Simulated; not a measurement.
# Zr3Si2: from the listed structure to its properties, part 3 of 3

This session takes Zr3Si2 and sets out to find the equilibrium cell, see whether it has a gap, which orbitals make up the states near it and how charge is shared and compare with the cell as listed.

DFT r2SCAN, scalar-relativistic, plane waves, PAW. Earlier steps stand in the parts before.

**4. Static run: bands, density of states and charges**

input.yaml

```yaml
crystal:
  lattice:
    - [7.1084398562, 0.0, 0.0]
    - [0.0, 7.1084398562, 0.0]
    - [0.0, 0.0, 3.7051280719]
  atoms:
    - { symbol: Zr, position: [0.1739136669, 0.6739136669, 0.5] }
    - { symbol: Zr, position: [0.8260863331, 0.3260863331, 0.5] }
    - { symbol: Zr, position: [0.3260863331, 0.1739136669, 0.5] }
    - { symbol: Zr, position: [0.6739136669, 0.8260863331, 0.5] }
    - { symbol: Zr, position: [0.0, 0.0, 0.0] }
    - { symbol: Zr, position: [0.5, 0.5, 0.0] }
    - { symbol: Si, position: [0.6219463333, 0.1219463333, 0.0] }
    - { symbol: Si, position: [0.3780536667, 0.8780536667, 0.0] }
    - { symbol: Si, position: [0.8780536667, 0.6219463333, 0.0] }
    - { symbol: Si, position: [0.1219463333, 0.3780536667, 0.0] }
basis:
  ecutwfc: 500
kpoints:
  mp_grid: { grid: [6, 6, 10] }
  band_path:
    path:
      - [[0.0, 0.0, 0.0], [0.0, 0.5, 0.0], [0.5, 0.5, 0.0], [0.0, 0.0, 0.0], [0.0, 0.0, 0.5], [0.0, 0.5, 0.5], [0.5, 0.5, 0.5], [0.0, 0.0, 0.5]]
      - [[0.0, 0.5, 0.0], [0.0, 0.5, 0.5]]
      - [[0.5, 0.5, 0.0], [0.5, 0.5, 0.5]]
    npoints: 14
hamiltonian:
  xc: r2scan
scf:
  occupations: { method: gaussian, width: 0.1 }
  n_extra_bands: 25
output:
  forces: true
  stress: true
  eigenvalues: true
  populations: true
  dos: { projected: true, de: 0.02, nscf_kmesh: { grid: [9, 9, 15] } }
  bader: true
  write_density: true
  write_potential: true
  elf: true
  volumetric_format: npy
```

Run with:

```sh
$ dft run input.yaml --threads 2 --pin off --max-ram 5120MiB --backend cpu --events-out ev --progress --plain --runs-dir out
```

What it wrote:

```text
Warning: RAYON_NUM_THREADS=2 ignored (pool sized by the plan → 2); use --threads N
scf.n_extra_bands = 25 over 44 filled bands (N_el = 88.0): the run solves 69 bands
Engine: dft, x86_64-unknown-linux-gnu
Pseudopotentials: kind: paw
Pseudopotential: Zr, paw, valence charge 12, recommended cutoff 500 eV (meta_gga), Zr.paw
Pseudopotential: Si, paw, valence charge 4, recommended cutoff 500 eV (meta_gga), Si.paw
Functional definition: r2SCAN
  parameter k0 = 0.174
  parameter k1 = 0.065
  parameter a1 = 4.9479
  exchange = r2scan_x(k0 = k0, k1 = k1, a1 = a1)
  correlation = r2scan_c
Crystal: 10 atoms, lattice volume = 187.220 Å³
Basis set: ecut = 500 eV, 4769 PW (Γ), exchange–correlation on 216×216×120 points (64 copies of the dense FFT grid, shifted against one another)
Bands: 69, of which v1, the nominal top of the filled ones, is band 44 counted from 1 (43 counted from 0)
Symmetry: 16 space group operations
Space group: P4/mbm (ITA 127), of the structure as read, at distance tolerance 5.7e-5 Å
k-points: 60 of 360
Non-local potential: Zr, projectors of the file, l = 0: 3, l = 1: 2, l = 2: 2, l = 3: 2
Non-local potential: Si, projectors of the file, l = 0: 2, l = 1: 2, l = 2: 2
PAW form: soft (Blöchl's): semilocal exchange-correlation on the pseudo side does not see the compensation charge
PAW frozen core: Zr, regenerated for the run's functional (the file was generated under x = pbe(κ = 0.804, μ = 0.2195149727645171), c = pbe(β = 0.06672455060314922))
PAW frozen core: Si, regenerated for the run's functional (the file was generated under x = pbe(κ = 0.804, μ = 0.2195149727645171), c = pbe(β = 0.06672455060314922))
PAW one-centre angular grid: Zr, 590 points (default); XC on 160 Gauss nodes
PAW one-centre angular grid: Si, 302 points (default); XC on 160 Gauss nodes
Initial density: superposition of atomic densities (neutral atoms: chi_scale 0, normalization atom), corrected by the library's trained network
Initial wavefunctions: pseudopotential atomic-orbital guess
Functional: x = r2scan, c = r2scan; τ floored in thin density (d = 2e-4 eV/Å³)
SCF iter   1: F=—  HF=-27735.583899 eV  |F-HF|=—  |Δ(HF+E_count)|=         —  Δρ=6.50e-3  dr2=7.02e-2  dr2_τ=7.37e-2  ethr=1.77e-3  ⟨swp⟩=5.1  Hψ=17100  notcnv=0  defer=251
preconditioner: auto → Kerker (q_TF=auto, 2.406 Å⁻¹)  [metal: Δε(μ)=0.007 eV  Ē_g=7.142 eV  σ=0.100 eV  W_gap=0.04  n_scr=38 (ndim 8)  ℏωp=17.2 eV  f_vac=0.000  D(μ)=6.98/eV (n_scr^D=50)]
SCF iter   2: F=—  HF=-27735.783213 eV  |F-HF|=—  |Δ(HF+E_count)|=   1.99e-1  Δρ=4.19e-3  dr2=2.72e-2  dr2_τ=1.01e-3  ethr=7.98e-5  ⟨swp⟩=2.0  Hψ=7852  notcnv=0  defer=1085
SCF iter   3: F=—  HF=-27735.782297 eV  |F-HF|=—  |Δ(HF+E_count)|=   9.16e-4  Δρ=7.24e-4  dr2=1.71e-3  dr2_τ=6.46e-4  ethr=3.09e-5  ⟨swp⟩=2.0  Hψ=5346  notcnv=0  defer=1085
SCF iter   4: F=—  HF=-27735.782628 eV  |F-HF|=—  |Δ(HF+E_count)|=   3.31e-4  Δρ=2.85e-4  dr2=1.71e-4  dr2_τ=1.42e-5  ethr=1.95e-6  ⟨swp⟩=2.1  Hψ=3811  notcnv=0  defer=1085
SCF iter   5: F=—  HF=-27735.782661 eV  |F-HF|=—  |Δ(HF+E_count)|=   3.34e-5  Δρ=8.79e-5  dr2=1.51e-5  dr2_τ=2.18e-6  ethr=1.95e-7  ⟨swp⟩=2.0  Hψ=4261  notcnv=0  defer=1085
SCF iter   6: F=—  HF=-27735.782999 eV  |F-HF|=—  |Δ(HF+E_count)|=   3.37e-4  Δρ=1.32e-5  dr2=4.44e-7  dr2_τ=3.86e-8  ethr=1.72e-8  ⟨swp⟩=2.0  Hψ=5678  notcnv=0  defer=1085
SCF iter   7: F=-27735.782999 eV  HF=-27735.782999 eV  |F-HF|=6.58e-9  |Δ(HF+E_count)|=   1.84e-7  Δρ=3.54e-6  dr2=2.90e-8  dr2_τ=1.16e-9  ethr=1.14e-10  ⟨swp⟩=14.6  Hψ=29008  notcnv=0
SCF 1 converged in 7 iterations: F = -27735.782999 eV  dr2 = 2.90e-8
NSCF: frozen V_eff on 129 k-points
NSCF: frozen V_eff on 120 k-points
SCF converged after 7 iterations
Free energy (F): -27735.782999 eV
Harris-Foulkes:  -27735.782999 eV  (|F-HF|=6.58e-9)
Internal energy: -27735.748057 eV  (E = F + TS)
E sigma→0 (E₀):  -27735.765528 eV
Entropy (-TS):   -0.034942 eV (-3.494 meV/atom)
Fermi energy:    13.317631 eV
--- Per-component energies (eV) ---
  E_band       = -548.808865
  E_kinetic    = 2165.335432
  E_local      = -3936.484562  (includes V_loc(G=0)·N_el)
  E_nonlocal   = 573.873851
  E_hartree    = 1267.757684
  E_xc         = -1146.891068
  E_vxc        = -1474.773167  (∫ρ·V_xc dr)
  E_paw        = -19903.279164  (= ΣΔE_a)
  E_vpaw       = -494.656341  (= ΣTr[D̂ρ^β])
  E_aug_tail   = 0.000071  (compensation charges beyond the density's cutoff)
  E_vtau       = 82.378984  (kinetic-family band-sum trace: ∫τ·v_τ [+ j·A + Jᵃ·Aᵃ] dr)
  E_ewald      = -6754.766120
  E_core_change = -1.294182  (= ΣΔE_core)
  E_smearing   = -0.034942  (= −TS)
  E_closure    = 0.000000  (closes the sum)
  Σ components = -27735.782999   (vs F -27735.782999, Δ=0.00e0)
--- Forces (eV/Å), atoms counted from 1 ---
  atom   1  Zr     0.00109921     0.00109921     0.00000000
  atom   2  Zr    -0.00109921    -0.00109921     0.00000000
  atom   3  Zr    -0.00109921     0.00109921     0.00000000
  atom   4  Zr     0.00109921    -0.00109921     0.00000000
  atom   5  Zr    -0.00000000    -0.00000000     0.00000000
  atom   6  Zr    -0.00000000     0.00000000     0.00000000
  atom   7  Si    -0.00148023    -0.00148023     0.00000000
  atom   8  Si     0.00148023     0.00148023     0.00000000
  atom   9  Si     0.00148023    -0.00148023     0.00000000
  atom  10  Si    -0.00148023     0.00148023     0.00000000
  max |Σ_I F_I| component: 8.67e-18 eV/Å
--- Stress (GPa, compression-positive) ---
        0.007887       0.000000       0.000000
        0.000000       0.007887       0.000000
        0.000000       0.000000       0.001154
  P = ⅓ Tr σ = 0.0056 GPa (0.056 kbar)
--- Band table (eV; the first three rows and the last of 60) ---
  k-point 0: bands = ["-36.7867", "-36.7422", "-36.7414", "-36.7414", "-36.6072", "-36.5796", "-14.4147", "-14.4147", "-14.3306", "-14.2293", "-14.1732", "-14.1466", "-14.1466", "-14.1323", "-14.0987", "-14.0987", "-14.0985", "-14.0020", "-13.9618", "-13.9618", "-13.8665", "-13.7626", "-13.7273", "-13.7273", "2.6414", "4.1000", "6.0846", "6.0846", "8.5237", "9.5561", "9.8707", "9.8707", "9.9854", "10.6343", "11.0254", "11.0379", "12.1069", "12.1069", "12.2011", "12.7804", "12.7804", "12.8139", "13.0812", "13.1201", "14.2878", "14.4218", "14.7075", "14.7075", "15.1369", "15.7214", "15.7978", "15.7978", "15.9186", "16.1513", "16.1513", "17.0056", "17.0385", "17.1117", "17.1450", "17.1450", "17.2271", "17.8484", "17.8484", "18.0785", "18.0785", "19.0481", "19.8640", "19.8970", "19.8970"]
  k-point 1: bands = ["-36.7836", "-36.7413", "-36.7405", "-36.7405", "-36.6064", "-36.5811", "-14.3987", "-14.3987", "-14.3269", "-14.2427", "-14.1936", "-14.1936", "-14.1739", "-14.1691", "-14.1146", "-14.0907", "-14.0907", "-14.0004", "-13.9337", "-13.9337", "-13.8349", "-13.7829", "-13.7424", "-13.7424", "2.7602", "4.0957", "6.1604", "6.1604", "8.6282", "9.5500", "9.9341", "9.9341", "9.9474", "10.7038", "10.8908", "10.9363", "11.8346", "11.8346", "12.2767", "12.3048", "12.7538", "12.8151", "12.8151", "13.8952", "14.0443", "14.7843", "14.7893", "14.7893", "15.1440", "15.1440", "15.2443", "15.8892", "16.2510", "16.2510", "16.4200", "16.7685", "16.8560", "17.1495", "17.2385", "17.2385", "17.3646", "17.6576", "17.6576", "18.8967", "19.0000", "19.0000", "19.3315", "19.3315", "19.7564"]
  k-point 2: bands = ["-36.7750", "-36.7390", "-36.7381", "-36.7381", "-36.6042", "-36.5853", "-14.3562", "-14.3562", "-14.3173", "-14.2761", "-14.2761", "-14.2707", "-14.2584", "-14.1670", "-14.1567", "-14.0793", "-14.0793", "-13.9961", "-13.8874", "-13.8874", "-13.8342", "-13.7862", "-13.7862", "-13.7763", "3.0965", "4.0770", "6.3658", "6.3658", "8.9315", "9.4473", "9.8051", "10.0680", "10.0680", "10.3100", "10.7461", "10.8940", "11.3851", "11.3851", "12.0143", "12.5908", "12.7079", "12.7079", "12.8580", "13.3077", "14.3956", "14.3956", "14.7462", "14.8710", "14.8710", "15.5681", "15.8365", "15.8365", "15.8403", "16.1301", "16.1339", "16.4672", "17.2538", "17.3239", "17.4896", "17.4896", "17.7641", "18.3296", "18.3296", "18.5400", "18.7123", "18.7123", "19.6201", "20.4533", "20.4533"]
  k-point 59: bands = ["-36.7414", "-36.7414", "-36.7321", "-36.7321", "-36.5988", "-36.5988", "-14.4769", "-14.4769", "-14.3244", "-14.3244", "-14.2629", "-14.2629", "-14.2217", "-14.2217", "-14.0569", "-14.0569", "-14.0506", "-14.0506", "-14.0218", "-14.0218", "-13.8289", "-13.8289", "-13.7654", "-13.7654", "4.3709", "4.3709", "6.2827", "6.2827", "8.7183", "8.7183", "10.0794", "10.0794", "10.4334", "10.4334", "10.4607", "10.4607", "11.6092", "11.6092", "12.0245", "12.0245", "12.5008", "12.5008", "12.6627", "12.6627", "12.6972", "12.6972", "15.3974", "15.3974", "16.9422", "16.9422", "16.9955", "16.9955", "17.0231", "17.0231", "17.3710", "17.3710", "17.3794", "17.3794", "17.4792", "17.4792", "17.8885", "17.8885", "18.8451", "18.8451", "18.8580", "18.8580", "18.9329", "18.9329", "20.3681"]
--- Löwdin populations: 10 sites ---
  site symbol       q [e]
     0     Zr     11.6852
     1     Zr     11.6852
     2     Zr     11.6852
     3     Zr     11.6852
     4     Zr     11.7094
     5     Zr     11.7094
     6     Si      4.3091
     7     Si      4.3091
     8     Si      4.3091
     9     Si      4.3091
  spilling = 0.006865 (of n_electrons = 88.000000)
--- Bader charges: 10 sites ---
  site symbol  charge [e]  shift [e]
     0     Zr      1.2023     0.0000
     1     Zr      1.2022     0.0000
     2     Zr      1.2022     0.0000
     3     Zr      1.2022     0.0000
     4     Zr      0.9310     0.0001
     5     Zr      0.9310     0.0001
     6     Si     -1.6679     0.0001
     7     Si     -1.6676     0.0001
     8     Si     -1.6679     0.0001
     9     Si     -1.6676     0.0001
  estimated error of the sums over rays = 9.2e-4 e
```

Run time: 2.2 min. Hardware: 2 threads of Intel Xeon Platinum 8488C (Sapphire Rapids), shared host; peak memory 1.8 GiB.

Per atom:

| atom | Löwdin electrons | Bader charge (e) | Bader volume (Å³) |
| --- | --- | --- | --- |
| Zr1 | 11.69 | +1.20 | 15.9 |
| Zr2 | 11.69 | +1.20 | 15.9 |
| Zr3 | 11.69 | +1.20 | 15.9 |
| Zr4 | 11.69 | +1.20 | 15.9 |
| Zr5 | 11.71 | +0.93 | 17.7 |
| Zr6 | 11.71 | +0.93 | 17.7 |
| Si7 | 4.31 | -1.67 | 22.0 |
| Si8 | 4.31 | -1.67 | 22.0 |
| Si9 | 4.31 | -1.67 | 22.0 |
| Si10 | 4.31 | -1.67 | 22.0 |

The Löwdin counts miss 0.60 of the 88 electrons, which the atomic orbitals do not span, so they are no charges.

bands.tsv at the labelled points (eV, zero at the Fermi level; the bands nearest the Fermi level):

```tsv
point	band 41	band 42	band 43	band 44	band 45	band 46	band 47	band 48
Γ	-0.54	-0.50	-0.24	-0.20	0.97	1.10	1.39	1.39
X	-0.34	-0.34	0.43	0.43	0.89	0.89	1.63	1.63
M	-0.32	-0.32	-0.06	-0.06	0.09	0.09	1.40	1.40
Γ	-0.54	-0.50	-0.24	-0.20	0.97	1.10	1.39	1.39
Z	-0.59	-0.11	0.15	0.15	0.38	0.63	0.70	0.82
R	-0.93	-0.93	-0.49	-0.49	0.09	0.09	1.92	1.92
A	-0.82	-0.82	-0.66	-0.66	-0.62	-0.62	2.08	2.08
Z	-0.59	-0.11	0.15	0.15	0.38	0.63	0.70	0.82
X	-0.34	-0.34	0.43	0.43	0.89	0.89	1.63	1.63
R	-0.93	-0.93	-0.49	-0.49	0.09	0.09	1.92	1.92
M	-0.32	-0.32	-0.06	-0.06	0.09	0.09	1.40	1.40
A	-0.82	-0.82	-0.66	-0.66	-0.62	-0.62	2.08	2.08
```

Counts of states by energy window (eV from the Fermi level), total and by projection:

```
from  to  total  Zr 5s  Zr 4d  Si 3s  Si 3p
  -8  -7   2.56   0.32   0.56   1.29   0.30
  -7  -6   1.44   0.09   0.40   0.74   0.16
  -6  -5   0.28   0.06   0.06   0.00   0.14
  -5  -4   3.53   0.55   0.93   0.09   1.79
  -4  -3   4.57   0.40   1.54   0.16   2.31
  -3  -2   7.88   0.35   3.31   0.12   3.84
  -2  -1   7.64   0.34   5.06   0.04   1.94
  -1   0   8.16   0.28   6.63   0.05   0.83
   0   1   3.86   0.10   3.17   0.03   0.30
   1   2   5.49   0.09   4.60   0.06   0.44
   2   3   6.83   0.19   5.55   0.16   0.51
   3   4  11.28   0.37   9.19   0.29   0.85
   4   5   9.70   0.42   6.95   0.71   1.05
   5   6   6.12   0.34   3.42   0.42   1.33
```

Below -8 eV lie 52 or so more states.

Density in a lattice plane of the grid's cell (edges 7.11 and 7.11 Å, at 0.000 of the third edge), which holds Zr and Si.

Values in e/Å³, 12 rows by 12 columns:
```
3.14 1.27 0.25 0.40 0.21 0.17 0.40 0.25 0.20 0.18 0.21 1.27
0.28 0.21 0.21 0.39 0.23 0.21 0.38 0.20 0.14 0.17 0.21 0.25
0.29 0.18 0.17 0.26 0.39 0.40 0.29 0.18 0.17 0.26 0.39 0.40
0.38 0.20 0.14 0.17 0.21 0.25 0.28 0.21 0.21 0.39 0.23 0.21
0.40 0.25 0.20 0.18 0.21 1.27 3.14 1.27 0.25 0.40 0.21 0.17
0.42 0.40 0.38 0.29 0.28 3.14 2.61 3.14 0.28 0.29 0.38 0.40
0.40 0.17 0.21 0.40 0.25 1.27 3.14 1.27 0.21 0.18 0.20 0.25
0.38 0.21 0.23 0.39 0.21 0.21 0.28 0.25 0.21 0.17 0.14 0.20
0.29 0.40 0.39 0.26 0.17 0.18 0.29 0.40 0.39 0.26 0.17 0.18
0.28 0.25 0.21 0.17 0.14 0.20 0.38 0.21 0.23 0.39 0.21 0.21
3.14 1.27 0.21 0.18 0.20 0.25 0.40 0.17 0.21 0.40 0.25 1.27
2.61 3.14 0.28 0.29 0.38 0.40 0.42 0.40 0.38 0.29 0.28 3.14
```
Columns run along the first of these edges and rows up along the second, over one cell in 12 and 12 even steps from the bottom left corner. Atoms in the plane (fractional): Zr at (0.00, 0.00), Zr at (0.50, 0.50), Si at (0.62, 0.12), Si at (0.38, 0.88), Si at (0.88, 0.62), Si at (0.12, 0.38).

ELF in the same plane.

Ten even steps from '0' (0.00) to '9' (0.80):
```
689415985347887778741598
986227963424776555542258
222258963435875434565212
333568986568986445678764
876557899999876557899999
986445678764333568986568
875434565212222258963435
776555542258986227963424
887778741598689415985347
988789841695059614898788
874358951498689514787778
742436972268985224555567
853436985222221256543457
986568986533346787654468
899999875567899999875567
346787654468986568986533
221256543457853436985222
985224555567742436972268
689514787778874358951498
059614898788988789841695
```
Columns run along the first of these edges and rows up along the second, over one cell in 24 and 20 even steps from the bottom left corner. Atoms in the plane (fractional): Zr at (0.00, 0.00), Zr at (0.50, 0.50), Si at (0.62, 0.12), Si at (0.38, 0.88), Si at (0.88, 0.62), Si at (0.12, 0.38).

Both are smooth fields of the valence electrons: close to the nuclei they are not physical.

Outside the cores ELF peaks at 0.80 beside Si, off the lines to its neighbours, 1.0 Å from Si; 0.72 on the Si–Si line, 1.2 Å from Si; 0.59 between the atoms, 2.0 Å from Zr.

**5. The cell as listed, for comparison**

input.yaml

```yaml
crystal:
  lattice:
    - [7.10277134, 0.0, 0.0]
    - [0.0, 7.10277134, 0.0]
    - [0.0, 0.0, 3.71373656]
  atoms:
    - { symbol: Zr, position: [0.17407467, 0.67407467, 0.5] }
    - { symbol: Zr, position: [0.82592533, 0.32592533, 0.5] }
    - { symbol: Zr, position: [0.32592533, 0.17407467, 0.5] }
    - { symbol: Zr, position: [0.67407467, 0.82592533, 0.5] }
    - { symbol: Zr, position: [0.0, 0.0, 0.0] }
    - { symbol: Zr, position: [0.5, 0.5, 0.0] }
    - { symbol: Si, position: [0.62185435, 0.12185435, 0.0] }
    - { symbol: Si, position: [0.37814565, 0.87814565, 0.0] }
    - { symbol: Si, position: [0.87814565, 0.62185435, 0.0] }
    - { symbol: Si, position: [0.12185435, 0.37814565, 0.0] }
basis:
  ecutwfc: 500
kpoints:
  mp_grid: { grid: [6, 6, 10] }
hamiltonian:
  xc: r2scan
scf:
  occupations: { method: gaussian, width: 0.1 }
output:
  forces: true
  stress: true
  eigenvalues: true
  populations: true
```

Run with:

```sh
$ dft run input.yaml --threads 2 --pin off --max-ram 5120MiB --backend cpu --events-out ev --progress --plain --runs-dir out
```

What it wrote, cut to the lines that bear on the results:

```text
Warning: RAYON_NUM_THREADS=2 ignored (pool sized by the plan → 2); use --threads N
[...]
[... 4 set-up lines as earlier in the session ...]
[...]
Crystal: 10 atoms, lattice volume = 187.356 Å³
[...]
        0.000000       0.064957       0.000000
        0.000000       0.000000      -0.294784
  P = ⅓ Tr σ = -0.0550 GPa (-0.550 kbar)
--- Band table (eV; the first three rows and the last of 60) ---
[...]
--- Löwdin populations: 10 sites ---
  site symbol       q [e]
     0     Zr     11.6827
     1     Zr     11.6827
     2     Zr     11.6827
     3     Zr     11.6827
     4     Zr     11.7098
     5     Zr     11.7098
     6     Si      4.3114
     7     Si      4.3114
     8     Si      4.3114
     9     Si      4.3114
  spilling = 0.006864 (of n_electrons = 88.000000)
```

It took 31 s on 2 threads of Intel Xeon Platinum 8488C (Sapphire Rapids), shared host; peak memory 1.2 GiB.

Site by site:

| atom | Löwdin electrons |
| --- | --- |
| Zr1 | 11.68 |
| Zr2 | 11.68 |
| Zr3 | 11.68 |
| Zr4 | 11.68 |
| Zr5 | 11.71 |
| Zr6 | 11.71 |
| Si7 | 4.31 |
| Si8 | 4.31 |
| Si9 | 4.31 |
| Si10 | 4.31 |

The Löwdin counts miss 0.60 of the 88 electrons, which the atomic orbitals do not span, so they are no charges.

**6. Atoms relaxed in the listed cell**

input.yaml, as its differences from that of step 5:

```diff
@@ -28,2 +28,5 @@
   eigenvalues: true
-  populations: true
+relax:
+  adjacent_minimum: "off"
+  f_tol: 0.01
+  max_steps: 40
```

Run with:

```sh
$ dft run input.yaml --threads 2 --pin off --max-ram 5120MiB --backend cpu --events-out ev --progress --plain --runs-dir out
```

What it wrote, cut to the lines that bear on the results:

```text
[...]
SCF converged after 2 iterations
Free energy (F): -27735.782578 eV
[...]
E sigma→0 (E₀):  -27735.765126 eV
Entropy (-TS):   -0.034903 eV (-3.490 meV/atom)
Fermi energy:    13.304247 eV
[...]
--- Forces (eV/Å), atoms counted from 1 ---
  atom   1  Zr     0.00043208     0.00043208     0.00000000
  atom   2  Zr    -0.00043208    -0.00043208     0.00000000
  atom   3  Zr    -0.00043208     0.00043208     0.00000000
[...]
    - { symbol: Zr, position: [0.6739019619487258, 0.8260980380512744, 0.5] }
    - { symbol: Zr, position: [-1.1448371212301033e-20, -2.2896742424602048e-21, 0.0] }
    - { symbol: Zr, position: [0.5, 0.5, 0.0] }
    - { symbol: Si, position: [0.6219024180899904, 0.12190241808999029, 0.0] }
    - { symbol: Si, position: [0.3780975819100098, 0.8780975819100098, 0.0] }
    - { symbol: Si, position: [0.8780975819100098, 0.6219024180899904, 0.0] }
    - { symbol: Si, position: [0.12190241808999029, 0.3780975819100098, 0.0] }
```

Run time: 2.3 min. Hardware: 2 threads of Intel Xeon Platinum 8488C (Sapphire Rapids), shared host; peak memory 1.2 GiB.

**7. Summary of results**

This closing draws on all 3 parts.

| quantity | value |
| --- | --- |
| relaxed cell | a = 7.108 Å, b = 7.108 Å, c = 3.705 Å, α = 90.00°, β = 90.00°, γ = 90.00° |
| space group (0.01 Å) | P4/mbm (No. 127) |
| volume | 18.72 Å³/atom |
| formation energy (elements from runs with the same settings, not shown) | -0.94 eV/atom |
| gap | none (metal) |
| states at the Fermi level | 7.53 per eV per cell |
| Bader charges | Zr +0.93 to +1.20, Si -1.67 e |
| listed cell | 0.0 meV/atom above the relaxed cell, -0.1 GPa, gap none (metal) |
| listed cell, atoms relaxed | 0.0 meV/atom above the relaxed cell, 0.0 GPa, gap none (metal) |

What this shows: Relaxation left the volume within 0.5 % of the start. There is no gap at this level. Of the projected weight within 0.25 eV of the Fermi level, the largest part is Zr 4d (86 %). Bader charges reach 1.7 e, so charge transfer in this metal is strong. Held at the listed cell, the crystal is under 0.0 GPa and lies 0.0 meV/atom higher.
